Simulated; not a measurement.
# Ba2ScNbO6: normal modes, part 2 of 3

The task, for Ba2ScNbO6: relax the cell and get the zone-centre phonons.

DFT PBE, scalar-relativistic, plane waves, PAW. Earlier steps stand in the parts before.

## 3. Relaxing cell and atoms

File input.yaml:

```yaml
crystal:
  lattice:
    - [0.0, 4.14417038, 4.14417038]
    - [4.14417038, 0.0, 4.14417038]
    - [4.14417038, 4.14417038, 0.0]
  atoms:
    - { symbol: Ba, position: [0.25, 0.25, 0.25] }
    - { symbol: Ba, position: [0.75, 0.75, 0.75] }
    - { symbol: Sc, position: [0.5, 0.5, 0.5] }
    - { symbol: Nb, position: [0.0, 0.0, 0.0] }
    - { symbol: O, position: [0.75617541, 0.24382459, 0.24382459] }
    - { symbol: O, position: [0.24382459, 0.75617541, 0.75617541] }
    - { symbol: O, position: [0.24382459, 0.75617541, 0.24382459] }
    - { symbol: O, position: [0.75617541, 0.24382459, 0.75617541] }
    - { symbol: O, position: [0.24382459, 0.24382459, 0.75617541] }
    - { symbol: O, position: [0.75617541, 0.75617541, 0.24382459] }
basis:
  ecutwfc: 420
kpoints:
  mp_grid: { grid: [6, 6, 6] }
hamiltonian:
  xc: pbe
scf:
  occupations: { method: gaussian, width: 0.02 }
output:
  forces: true
  stress: true
  eigenvalues: true
relax:
  adjacent_minimum: "off"
  f_tol: 0.005
  max_steps: 80
  cell: { stress_tol: 0.05 }
```

The run is started by

```bash
dft run input.yaml --threads 2 --pin off --max-ram 5120MiB --backend cpu --events-out ev --progress --plain --runs-dir out
```

Standard output:

```text
Warning: RAYON_NUM_THREADS=2 ignored (pool sized by the plan → 2); use --threads N
Engine: dft, aarch64-unknown-linux-gnu
Pseudopotentials: kind: paw
Pseudopotential: Ba, paw, valence charge 10, recommended cutoff 420 eV (normal), Ba.paw
Pseudopotential: Sc, paw, valence charge 11, recommended cutoff 420 eV (normal), Sc.paw
Pseudopotential: Nb, paw, valence charge 13, recommended cutoff 420 eV (normal), Nb.paw
Pseudopotential: O, paw, valence charge 6, recommended cutoff 420 eV (normal), O.paw
Functional definition: PBE
  parameter kappa = 0.804
  parameter beta = 0.06672455060314922
  exchange = pbe_x(kappa = kappa, mu = beta*pi^2/3)
  correlation = pbe_c(beta = beta)
Crystal: 10 atoms, lattice volume = 142.345 Å³
Basis set: ecut = 420 eV, 2733 PW (Γ), exchange–correlation on 80×80×80 points (8 copies of the dense FFT grid, shifted against one another)
Bands: 50, of which v1, the nominal top of the filled ones, is band 40 counted from 1 (39 counted from 0)
Symmetry: 48 space group operations
Space group: Fm-3m (ITA 225), of the structure as read, at distance tolerance 5.2e-5 Å
k-points: 16 of 216
Non-local potential: Ba, projectors of the file, l = 0: 3, l = 1: 2, l = 2: 2, l = 3: 2
Non-local potential: Sc, projectors of the file, l = 0: 3, l = 1: 2, l = 2: 3, l = 3: 1
Non-local potential: Nb, projectors of the file, l = 0: 3, l = 1: 2, l = 2: 2, l = 3: 1
Non-local potential: O, projectors of the file, l = 0: 2, l = 1: 2, l = 2: 1
PAW form: soft (Blöchl's): semilocal exchange-correlation on the pseudo side does not see the compensation charge
PAW one-centre angular grid: Ba, 194 points (default); XC on 64 Gauss nodes
PAW one-centre angular grid: Sc, 590 points (default); XC on 64 Gauss nodes
PAW one-centre angular grid: Nb, 590 points (default); XC on 64 Gauss nodes
PAW one-centre angular grid: O, 110 points (default); XC on 64 Gauss nodes
Initial density: superposition of atomic densities (neutral atoms: chi_scale 0, normalization atom), corrected by the library's trained network
Initial wavefunctions: pseudopotential atomic-orbital guess
Functional: x = pbe(κ = 0.804, μ = 0.2195149727645171), c = pbe(β = 0.06672455060314922)
SCF iter   1: F=—  HF=-22008.170056 eV  |F-HF|=—  |Δ(HF+E_count)|=         —  Δρ=8.81e-4  dr2=1.06e-3  ethr=1.77e-3  ⟨swp⟩=7.1  Hψ=3416  notcnv=0  defer=1
preconditioner: auto → Resta (q_TF=auto, 2.478 Å⁻¹)  ε∞=4.2  [insulator: Δε(μ)=2.700 eV  Ē_g=14.466 eV  σ=0.020 eV  W_gap=1.00  n_scr=26 (ndim 8)  ℏωp=26.0 eV  f_vac=0.000  D(μ)=0.00/eV (n_scr^D=0)  ε∞_Penn≈4.2]
SCF iter   2: F=—  HF=-22008.171299 eV  |F-HF|=—  |Δ(HF+E_count)|=   1.24e-3  Δρ=4.60e-4  dr2=3.68e-4  ethr=1.32e-6  ⟨swp⟩=2.7  Hψ=1753  notcnv=0  defer=48
SCF iter   3: F=—  HF=-22008.171508 eV  |F-HF|=—  |Δ(HF+E_count)|=   2.09e-4  Δρ=1.44e-4  dr2=1.99e-5  ethr=4.60e-7  ⟨swp⟩=2.1  Hψ=1270  notcnv=0  defer=48
SCF iter   4: F=—  HF=-22008.171409 eV  |F-HF|=—  |Δ(HF+E_count)|=   9.97e-5  Δρ=3.26e-5  dr2=8.10e-7  ethr=2.49e-8  ⟨swp⟩=2.0  Hψ=1366  notcnv=0  defer=48
SCF iter   5: F=—  HF=-22008.171409 eV  |F-HF|=—  |Δ(HF+E_count)|=   1.85e-7  Δρ=1.27e-5  dr2=1.60e-7  ethr=1.01e-9  ⟨swp⟩=2.5  Hψ=1366  notcnv=0  defer=48
SCF iter   6: F=-22008.171409 eV  HF=-22008.171409 eV  |F-HF|=6.98e-10  |Δ(HF+E_count)|=   1.77e-8  Δρ=1.63e-6  dr2=3.99e-9  ethr=1.25e-10  ⟨swp⟩=11.3  Hψ=3917  notcnv=0
SCF 1 converged in 6 iterations: F = -22008.171409 eV  dr2 = 3.99e-9
relax step   1: F+E_penalty+E_count = -22008.17140875 eV  Δ(F+E_penalty+E_count) = +0.000e0 eV  max|allowed force component| = 2.803e-1 eV/Å  Δτ_max = 0.0000 Å  P = -0.470 GPa  Ω = 142.345 Å³  (6 SCF iters, dr2 threshold 1.00e-7 eV, accepted)
Crystal: 10 atoms, lattice volume = 142.062 Å³
Initial density: handed on by an earlier stage of this run
Initial wavefunctions: those handed on with the density
iter 1 solved again at ethr=1.67e-6 eV; its pass at ethr=3.10e-3 eV (dr2=1.34e-3 eV) is discarded
SCF iter   1: F=—  HF=-22008.179522 eV  |F-HF|=—  |Δ(HF+E_count)|=         —  Δρ=8.97e-4  dr2=1.29e-3  ethr=1.67e-6  ⟨swp⟩=3.0  Hψ=3232  notcnv=0
preconditioner: auto → Resta (q_TF=auto, 2.479 Å⁻¹)  ε∞=5.2  [insulator: Δε(μ)=2.749 eV  Ē_g=11.739 eV  σ=0.020 eV  W_gap=1.00  n_scr=26 (ndim 8)  ℏωp=24.1 eV  f_vac=0.000  D(μ)=0.00/eV (n_scr^D=0)  ε∞_Penn≈5.2]
SCF iter   2: F=—  HF=-22008.179331 eV  |F-HF|=—  |Δ(HF+E_count)|=   1.91e-4  Δρ=3.56e-4  dr2=2.57e-4  ethr=1.62e-6  ⟨swp⟩=2.2  Hψ=1034  notcnv=0
SCF iter   3: F=—  HF=-22008.179202 eV  |F-HF|=—  |Δ(HF+E_count)|=   1.30e-4  Δρ=8.13e-5  dr2=1.22e-5  ethr=3.21e-7  ⟨swp⟩=2.0  Hψ=1067  notcnv=0
iter 4 did not close the SCF: its close was put off for the readings that it lacked (scf_convergence_deferred on its scf_iter line)
SCF iter   4: F=-22008.179200 eV  HF=-22008.179200 eV  |F-HF|=8.48e-8  |Δ(HF+E_count)|=   1.32e-6  Δρ=1.66e-5  dr2=3.42e-7  ethr=1.53e-8  ⟨swp⟩=2.0  Hψ=1088  notcnv=0
iter 5 did not close the SCF: its close was put off for the readings that it lacked (scf_convergence_deferred on its scf_iter line)
SCF iter   5: F=-22008.179200 eV  HF=-22008.179200 eV  |F-HF|=4.51e-10  |Δ(HF+E_count)|=   2.32e-8  Δρ=2.37e-6  dr2=7.99e-9  ethr=4.27e-10  ⟨swp⟩=2.0  Hψ=1308  notcnv=0
SCF iter   6: F=-22008.179200 eV  HF=-22008.179200 eV  |F-HF|=8.37e-11  |Δ(HF+E_count)|=   2.66e-9  Δρ=3.78e-7  dr2=1.78e-10  ethr=9.99e-12  ⟨swp⟩=5.1  Hψ=3044  notcnv=0
SCF 2 converged in 6 iterations: F = -22008.179200 eV  dr2 = 1.78e-10
relax step   2: F+E_penalty+E_count = -22008.17920024 eV  Δ(F+E_penalty+E_count) = -7.791e-3 eV  max|allowed force component| = 2.155e-2 eV/Å  Δτ_max = 0.0086 Å  P = +0.204 GPa  Ω = 142.062 Å³  energy of the carried Pulay correction = +8.791e-4 eV  (6 SCF iters, dr2 threshold 1.00e-6 eV, accepted)
Crystal: 10 atoms, lattice volume = 142.280 Å³
iter 1 solved again at ethr=7.34e-8 eV; its pass at ethr=3.10e-3 eV (dr2=5.87e-5 eV) is discarded
SCF iter   1: F=—  HF=-22008.178755 eV  |F-HF|=—  |Δ(HF+E_count)|=         —  Δρ=1.91e-4  dr2=4.65e-5  ethr=7.34e-8  ⟨swp⟩=2.0  Hψ=3394  notcnv=0
preconditioner: auto → Resta (q_TF=auto, 2.479 Å⁻¹)  ε∞=5.2  [insulator: Δε(μ)=2.736 eV  Ē_g=11.722 eV  σ=0.020 eV  W_gap=1.00  n_scr=26 (ndim 8)  ℏωp=24.1 eV  f_vac=0.000  D(μ)=0.00/eV (n_scr^D=0)  ε∞_Penn≈5.2]
SCF iter   2: F=—  HF=-22008.178647 eV  |F-HF|=—  |Δ(HF+E_count)|=   1.09e-4  Δρ=6.65e-5  dr2=7.19e-6  ethr=5.81e-8  ⟨swp⟩=2.0  Hψ=1050  notcnv=0
SCF iter   3: F=—  HF=-22008.178646 eV  |F-HF|=—  |Δ(HF+E_count)|=   6.97e-7  Δρ=2.06e-5  dr2=7.15e-7  ethr=8.99e-9  ⟨swp⟩=2.1  Hψ=992  notcnv=0
iter 4 did not close the SCF: its close was put off for the readings that it lacked (scf_convergence_deferred on its scf_iter line)
SCF iter   4: F=-22008.178646 eV  HF=-22008.178646 eV  |F-HF|=8.33e-9  |Δ(HF+E_count)|=   6.14e-8  Δρ=3.36e-6  dr2=8.65e-9  ethr=8.94e-10  ⟨swp⟩=2.1  Hψ=1320  notcnv=0
iter 5 did not close the SCF: its close was put off for the readings that it lacked (scf_convergence_deferred on its scf_iter line)
SCF iter   5: F=-22008.178646 eV  HF=-22008.178646 eV  |F-HF|=1.46e-11  |Δ(HF+E_count)|=   1.01e-8  Δρ=7.02e-7  dr2=5.51e-10  ethr=1.08e-11  ⟨swp⟩=2.0  Hψ=1380  notcnv=0
SCF iter   6: F=-22008.178646 eV  HF=-22008.178646 eV  |F-HF|=1.46e-11  |Δ(HF+E_count)|=  2.22e-10  Δρ=1.23e-7  dr2=2.11e-11  ethr=1.00e-12  ⟨swp⟩=3.5  Hψ=2447  notcnv=0
SCF 3 converged in 6 iterations: F = -22008.178646 eV  dr2 = 2.11e-11
relax step   3: F+E_penalty+E_count = -22008.17864599 eV  Δ(F+E_penalty+E_count) = +5.542e-4 eV  max|allowed force component| = 1.198e-3 eV/Å  Δτ_max = 0.0003 Å  P = -0.054 GPa  Ω = 142.280 Å³  energy of the carried Pulay correction = +2.029e-4 eV  (6 SCF iters, dr2 threshold 1.04e-7 eV, accepted)
Crystal: 10 atoms, lattice volume = 142.227 Å³
iter 1 solved again at ethr=5.64e-9 eV; its pass at ethr=3.10e-3 eV (dr2=4.52e-6 eV) is discarded
SCF iter   1: F=—  HF=-22008.178921 eV  |F-HF|=—  |Δ(HF+E_count)|=         —  Δρ=4.34e-5  dr2=3.91e-6  ethr=5.64e-9  ⟨swp⟩=2.0  Hψ=3268  notcnv=0
preconditioner: auto → Resta (q_TF=auto, 2.479 Å⁻¹)  ε∞=5.2  [insulator: Δε(μ)=2.739 eV  Ē_g=11.724 eV  σ=0.020 eV  W_gap=1.00  n_scr=26 (ndim 8)  ℏωp=24.1 eV  f_vac=0.000  D(μ)=0.00/eV (n_scr^D=0)  ε∞_Penn≈5.2]
SCF iter   2: F=—  HF=-22008.178820 eV  |F-HF|=—  |Δ(HF+E_count)|=   1.01e-4  Δρ=1.76e-5  dr2=9.36e-7  ethr=4.89e-9  ⟨swp⟩=2.3  Hψ=1054  notcnv=0
SCF iter   3: F=—  HF=-22008.178820 eV  |F-HF|=—  |Δ(HF+E_count)|=   1.51e-7  Δρ=4.56e-6  dr2=4.12e-8  ethr=1.17e-9  ⟨swp⟩=2.0  Hψ=943  notcnv=0
iter 4 did not close the SCF: its close was put off for the readings that it lacked (scf_convergence_deferred on its scf_iter line)
SCF iter   4: F=-22008.178820 eV  HF=-22008.178820 eV  |F-HF|=7.42e-10  |Δ(HF+E_count)|=   1.75e-9  Δρ=1.06e-6  dr2=8.33e-10  ethr=5.15e-11  ⟨swp⟩=2.1  Hψ=1412  notcnv=0
iter 5 did not close the SCF: its close was put off for the readings that it lacked (scf_convergence_deferred on its scf_iter line)
SCF iter   5: F=-22008.178820 eV  HF=-22008.178820 eV  |F-HF|=4.00e-11  |Δ(HF+E_count)|=  8.22e-10  Δρ=1.89e-7  dr2=4.19e-11  ethr=1.04e-12  ⟨swp⟩=2.1  Hψ=1209  notcnv=0
SCF iter   6: F=-22008.178820 eV  HF=-22008.178820 eV  |F-HF|=3.64e-12  |Δ(HF+E_count)|=  3.64e-11  Δρ=3.85e-8  dr2=1.92e-12  ethr=1.00e-12  ⟨swp⟩=3.6  Hψ=2292  notcnv=0
SCF 4 converged in 6 iterations: F = -22008.178820 eV  dr2 = 1.92e-12
relax step   4: F+E_penalty+E_count = -22008.17881993 eV  Δ(F+E_penalty+E_count) = -1.739e-4 eV  max|allowed force component| = 2.167e-4 eV/Å  Δτ_max = 0.0001 Å  P = +0.000 GPa  Ω = 142.227 Å³  energy of the carried Pulay correction = +3.675e-4 eV  (6 SCF iters, dr2 threshold 7.36e-9 eV, accepted)
Initial wavefunctions: pseudopotential atomic-orbital guess (no wavefunctions were taken with the density)
iter 1 solved again at ethr=5.73e-8 eV; its pass at ethr=3.10e-3 eV (dr2=4.58e-5 eV) is discarded
SCF iter   1: F=—  HF=-22008.178711 eV  |F-HF|=—  |Δ(HF+E_count)|=         —  Δρ=3.91e-6  dr2=3.84e-9  ethr=5.73e-8  ⟨swp⟩=3.7  Hψ=5998  notcnv=0
eigensolver tolerance schedule: the retry pair's looser diagonalisation over-reported the residual by 11919.98 of it (diagonalisation noise at 0.28 of the residual, at the tolerance the schedule requests for it); recorded, not acted on — ethr = c·dr2/N_el stays at c = 1.0e-1
preconditioner: auto → Resta (q_TF=auto, 2.479 Å⁻¹)  ε∞=5.2  [insulator: Δε(μ)=2.738 eV  Ē_g=11.724 eV  σ=0.020 eV  W_gap=1.00  n_scr=26 (ndim 8)  ℏωp=24.1 eV  f_vac=0.000  D(μ)=0.00/eV (n_scr^D=0)  ε∞_Penn≈5.2]
SCF iter   2: F=—  HF=-22008.178610 eV  |F-HF|=—  |Δ(HF+E_count)|=   1.01e-4  Δρ=2.12e-6  dr2=1.06e-9  ethr=4.80e-12  ⟨swp⟩=3.8  Hψ=2101  notcnv=0
SCF iter   3: F=—  HF=-22008.178610 eV  |F-HF|=—  |Δ(HF+E_count)|=   1.72e-9  Δρ=8.68e-7  dr2=2.00e-10  ethr=1.32e-12  ⟨swp⟩=2.0  Hψ=1280  notcnv=0
iter 4 did not close the SCF: its close was put off for the readings that it lacked (scf_convergence_deferred on its scf_iter line)
SCF iter   4: F=-22008.178610 eV  HF=-22008.178610 eV  |F-HF|=0.00e0  |Δ(HF+E_count)|=  4.37e-10  Δρ=1.92e-7  dr2=1.73e-11  ethr=1.00e-12  ⟨swp⟩=1.2  Hψ=803  notcnv=0
iter 5 did not close the SCF: its close was put off for the readings that it lacked (scf_convergence_deferred on its scf_iter line)
SCF iter   5: F=-22008.178610 eV  HF=-22008.178610 eV  |F-HF|=7.28e-12  |Δ(HF+E_count)|=  1.46e-11  Δρ=3.86e-8  dr2=1.85e-12  ethr=1.00e-12  ⟨swp⟩=1.0  Hψ=800  notcnv=0
iter 6 did not close the SCF: its close was put off for the readings that it lacked (scf_convergence_deferred on its scf_iter line)
SCF iter   6: F=-22008.178610 eV  HF=-22008.178610 eV  |F-HF|=1.09e-11  |Δ(HF+E_count)|=  7.28e-12  Δρ=1.90e-8  dr2=3.46e-13  ethr=1.00e-12  ⟨swp⟩=1.0  Hψ=800  notcnv=0
iter 7 did not close the SCF: its close was put off for the readings that it lacked (scf_convergence_deferred on its scf_iter line)
SCF iter   7: F=-22008.178610 eV  HF=-22008.178610 eV  |F-HF|=3.64e-12  |Δ(HF+E_count)|=  1.09e-11  Δρ=1.03e-8  dr2=7.08e-14  ethr=1.00e-12  ⟨swp⟩=1.1  Hψ=801  notcnv=0
SCF iter   8: F=-22008.178610 eV  HF=-22008.178610 eV  |F-HF|=7.28e-12  |Δ(HF+E_count)|=  3.64e-12  Δρ=5.06e-9  dr2=1.73e-14  ethr=1.00e-12  ⟨swp⟩=3.4  Hψ=1860  notcnv=0
SCF 5 converged in 8 iterations: F = -22008.178610 eV  dr2 = 1.73e-14
relax step   5: F+E_penalty+E_count = -22008.17861008 eV  Δ(F+E_penalty+E_count) = +2.098e-4 eV  max|allowed force component| = 1.934e-4 eV/Å  Δτ_max = 0.0000 Å  P = -0.004 GPa  Ω = 142.227 Å³  stress off target by 3.72e-3 GPa  SCF on the basis re-selected at this cell (its energy is not comparable with the rows above)  (8 SCF iters)
basis re-selected at this cell: Δ(F+E_penalty+E_count) = +2.098e-4 eV, ΔP = -0.004 GPa vs the last step (what re-selecting the basis moved, of the pressure what is left beyond the Pulay correction that the steps carried, after the strain that the cell walked since its last selection, with what the two solves' SCF thresholds leave and, on support functions, any second-order correction that the steps lacked; it is no measure of the basis error at this ecutwfc). This SCF's stress stands 3.72e-3 GPa from its target on what of the cell is left free (relax.cell.stress_tol is 5.00e-2 GPa) and its largest allowed force component is 1.93e-4 eV/Å (relax.f_tol is 5.00e-3 eV/Å): within both
SCF converged after 8 iterations
Free energy (F): -22008.178610 eV
Harris-Foulkes:  -22008.178610 eV  (|F-HF|=7.28e-12)
Internal energy: -22008.178610 eV  (E = F + TS)
E sigma→0 (E₀):  -22008.178610 eV
Fermi energy:    11.017656 eV
--- Per-component energies (eV) ---
  E_band       = -255.784311
  E_kinetic    = 2049.103992
  E_local      = -4238.516787  (includes V_loc(G=0)·N_el)
  E_nonlocal   = 592.824732
  E_hartree    = 1516.392930
  E_xc         = -1066.773466
  E_vxc        = -1188.759069  (∫ρ·V_xc dr)
  E_paw        = -15424.440107  (= ΣΔE_a)
  E_vpaw       = -503.237733  (= ΣTr[D̂ρ^β])
  E_aug_tail   = 0.014694  (compensation charges beyond the density's cutoff)
  E_ewald      = -5436.784598
  E_smearing   = -0.000000  (= −TS)
  E_closure    = 0.000000  (closes the sum)
  Σ components = -22008.178610   (vs F -22008.178610, Δ=0.00e0)
--- Forces (eV/Å), atoms counted from 1 ---
  atom   1  Ba     0.00000000     0.00000000    -0.00000000
  atom   2  Ba    -0.00000000    -0.00000000    -0.00000000
  atom   3  Sc     0.00000000     0.00000000     0.00000000
  atom   4  Nb    -0.00000000     0.00000000     0.00000000
  atom   5  O     -0.00019343    -0.00000000     0.00000000
  atom   6  O      0.00019343    -0.00000000    -0.00000000
  atom   7  O      0.00000000    -0.00019343     0.00000000
  atom   8  O     -0.00000000     0.00019343     0.00000000
  atom   9  O      0.00000000     0.00000000    -0.00019343
  atom  10  O     -0.00000000    -0.00000000     0.00019343
  max |Σ_I F_I| component: 7.07e-18 eV/Å
--- Stress (GPa, compression-positive) ---
       -0.003723      -0.000000      -0.000000
       -0.000000      -0.003723      -0.000000
       -0.000000      -0.000000      -0.003723
  P = ⅓ Tr σ = -0.0037 GPa (-0.037 kbar)
--- Band table (eV; the first three rows and the last of 16) ---
  k-point 0: bands = ["-44.9029", "-37.7377", "-21.0541", "-21.0541", "-21.0541", "-16.4450", "-16.4450", "-16.4450", "-15.3901", "-15.2335", "-6.9022", "-6.4843", "-6.4843", "-5.8734", "-5.8734", "-5.8734", "-1.0776", "-1.0776", "-1.0776", "-0.5435", "-0.5435", "-0.5435", "5.8255", "5.8553", "5.8553", "6.9947", "6.9947", "6.9947", "7.8351", "7.8351", "7.8351", "8.6260", "8.6260", "8.6260", "9.4144", "9.4144", "9.4144", "9.6484", "9.6484", "9.6484", "12.3869", "12.3869", "12.3869", "14.5352", "14.5352", "15.5120", "15.5120", "15.5120", "15.6284", "15.6284"]
  k-point 1: bands = ["-44.9029", "-37.7377", "-21.0546", "-21.0541", "-21.0541", "-16.4483", "-16.4455", "-16.4455", "-15.3736", "-15.2419", "-6.8842", "-6.4642", "-6.4642", "-5.9844", "-5.9087", "-5.9087", "-1.0111", "-1.0111", "-0.9106", "-0.5459", "-0.5459", "-0.4642", "5.9483", "5.9483", "5.9771", "6.8059", "6.9755", "6.9755", "7.5883", "7.7883", "7.7883", "8.3782", "8.3782", "8.6849", "9.0447", "9.2541", "9.2541", "9.5022", "9.5022", "9.5756", "12.6053", "12.6518", "12.6518", "14.8746", "14.8746", "15.2518", "15.3135", "15.3135", "15.9067", "15.9067"]
  k-point 2: bands = ["-44.9029", "-37.7377", "-21.0554", "-21.0541", "-21.0541", "-16.4543", "-16.4463", "-16.4463", "-15.3356", "-15.2640", "-6.8143", "-6.4147", "-6.4147", "-6.2322", "-5.9884", "-5.9884", "-0.8504", "-0.8504", "-0.5770", "-0.5770", "-0.5507", "-0.3125", "6.1704", "6.1704", "6.1872", "6.6725", "6.9303", "6.9303", "7.0641", "7.6521", "7.6521", "7.9614", "7.9614", "8.2699", "8.8460", "8.9976", "8.9976", "9.2054", "9.2054", "9.3872", "13.1244", "13.1548", "13.1548", "14.8954", "14.8954", "14.9334", "15.7408", "15.7408", "16.6236", "16.6236"]
  k-point 15: bands = ["-44.9029", "-37.7377", "-21.0558", "-21.0550", "-21.0544", "-16.4541", "-16.4485", "-16.4469", "-15.2979", "-15.2831", "-6.9476", "-6.7347", "-6.4231", "-6.0971", "-5.9592", "-5.8820", "-0.5775", "-0.5430", "-0.4949", "-0.4152", "-0.3909", "-0.3438", "5.5012", "5.9931", "5.9984", "6.3919", "6.5502", "6.8901", "7.3934", "7.4458", "7.4806", "8.1251", "8.1400", "8.5362", "8.5430", "8.6193", "8.6972", "8.8483", "8.9090", "9.4410", "12.9150", "13.6600", "13.9477", "14.9352", "15.0104", "15.1133", "15.9874", "16.1235", "16.5949", "17.1169"]
--- Relaxed structure (4 steps of the walk, 4 accepted, 1 SCFs on fresh bases) ---
  F+E_penalty+E_count = -22008.17861008 eV   max|allowed force component| = 1.934e-4 eV/Å   (the final SCF, on the basis selected at the relaxed cell)
  cell:  # Å, volume = 142.2267 Å³
    - [-2.5476860164477963e-35, 4.143020456008914, 4.143020456008914]
    - [4.143020456008914, -9.171669659212063e-34, 4.143020456008914]
    - [4.143020456008914, 4.143020456008914, 8.27997955345533e-35]
  atoms:
    - { symbol: Ba, position: [0.25, 0.25, 0.25] }
    - { symbol: Ba, position: [0.75, 0.75, 0.75] }
    - { symbol: Sc, position: [0.5, 0.5, 0.5] }
    - { symbol: Nb, position: [1.6711044049185924e-19, 1.6351315116620902e-21, -4.218639300088029e-20] }
    - { symbol: O, position: [0.7571568892973287, 0.24284311070267128, 0.24284311070267128] }
    - { symbol: O, position: [0.2428431107026714, 0.7571568892973286, 0.7571568892973286] }
    - { symbol: O, position: [0.24284311070267128, 0.7571568892973287, 0.24284311070267128] }
    - { symbol: O, position: [0.7571568892973286, 0.2428431107026714, 0.7571568892973286] }
    - { symbol: O, position: [0.2428431107026713, 0.2428431107026713, 0.7571568892973287] }
    - { symbol: O, position: [0.7571568892973286, 0.7571568892973286, 0.2428431107026714] }
```

It took 25 s on 2 threads of Arm Neoverse V1, shared host; peak memory 0.52 GiB.

Relaxation path:

| step | E - E(step 1) (eV/cell) | largest force component (eV/Å) | pressure (GPa) | volume (Å³) |
| --- | --- | --- | --- | --- |
| 1 | 0.0000 | 0.2803 | -0.47 | 142.35 |
| 2 | -0.0078 | 0.0215 | 0.20 | 142.06 |
| 3 | -0.0072 | 0.0012 | -0.05 | 142.28 |
| 4 | -0.0074 | 0.0002 | 0.00 | 142.23 |
| 5 | -0.0072 | 0.0002 | 0.00 | 142.23 |

Step 1 is the start. Step 5 repeats the geometry before it on a plane-wave basis chosen anew for that cell, so its energy need not be comparable with the rows above.

Lengths and angles in the start's conventional setting:

|  | before | after | change |
| --- | --- | --- | --- |
| a (Å) | 8.288 | 8.286 | 0.0 % |
| b (Å) | 8.288 | 8.286 | 0.0 % |
| c (Å) | 8.288 | 8.286 | 0.0 % |
| volume (Å³/atom) | 14.23 | 14.22 | -0.1 % |
| shortest distance (Å) | 2.021 | 2.012 | -0.4 % |
| space group (0.01 Å) | Fm-3m | Fm-3m | same |

The run keeps the 48 symmetry operations of the start, so it could not have lowered the symmetry.

(Part 2 of 3 ends here.)
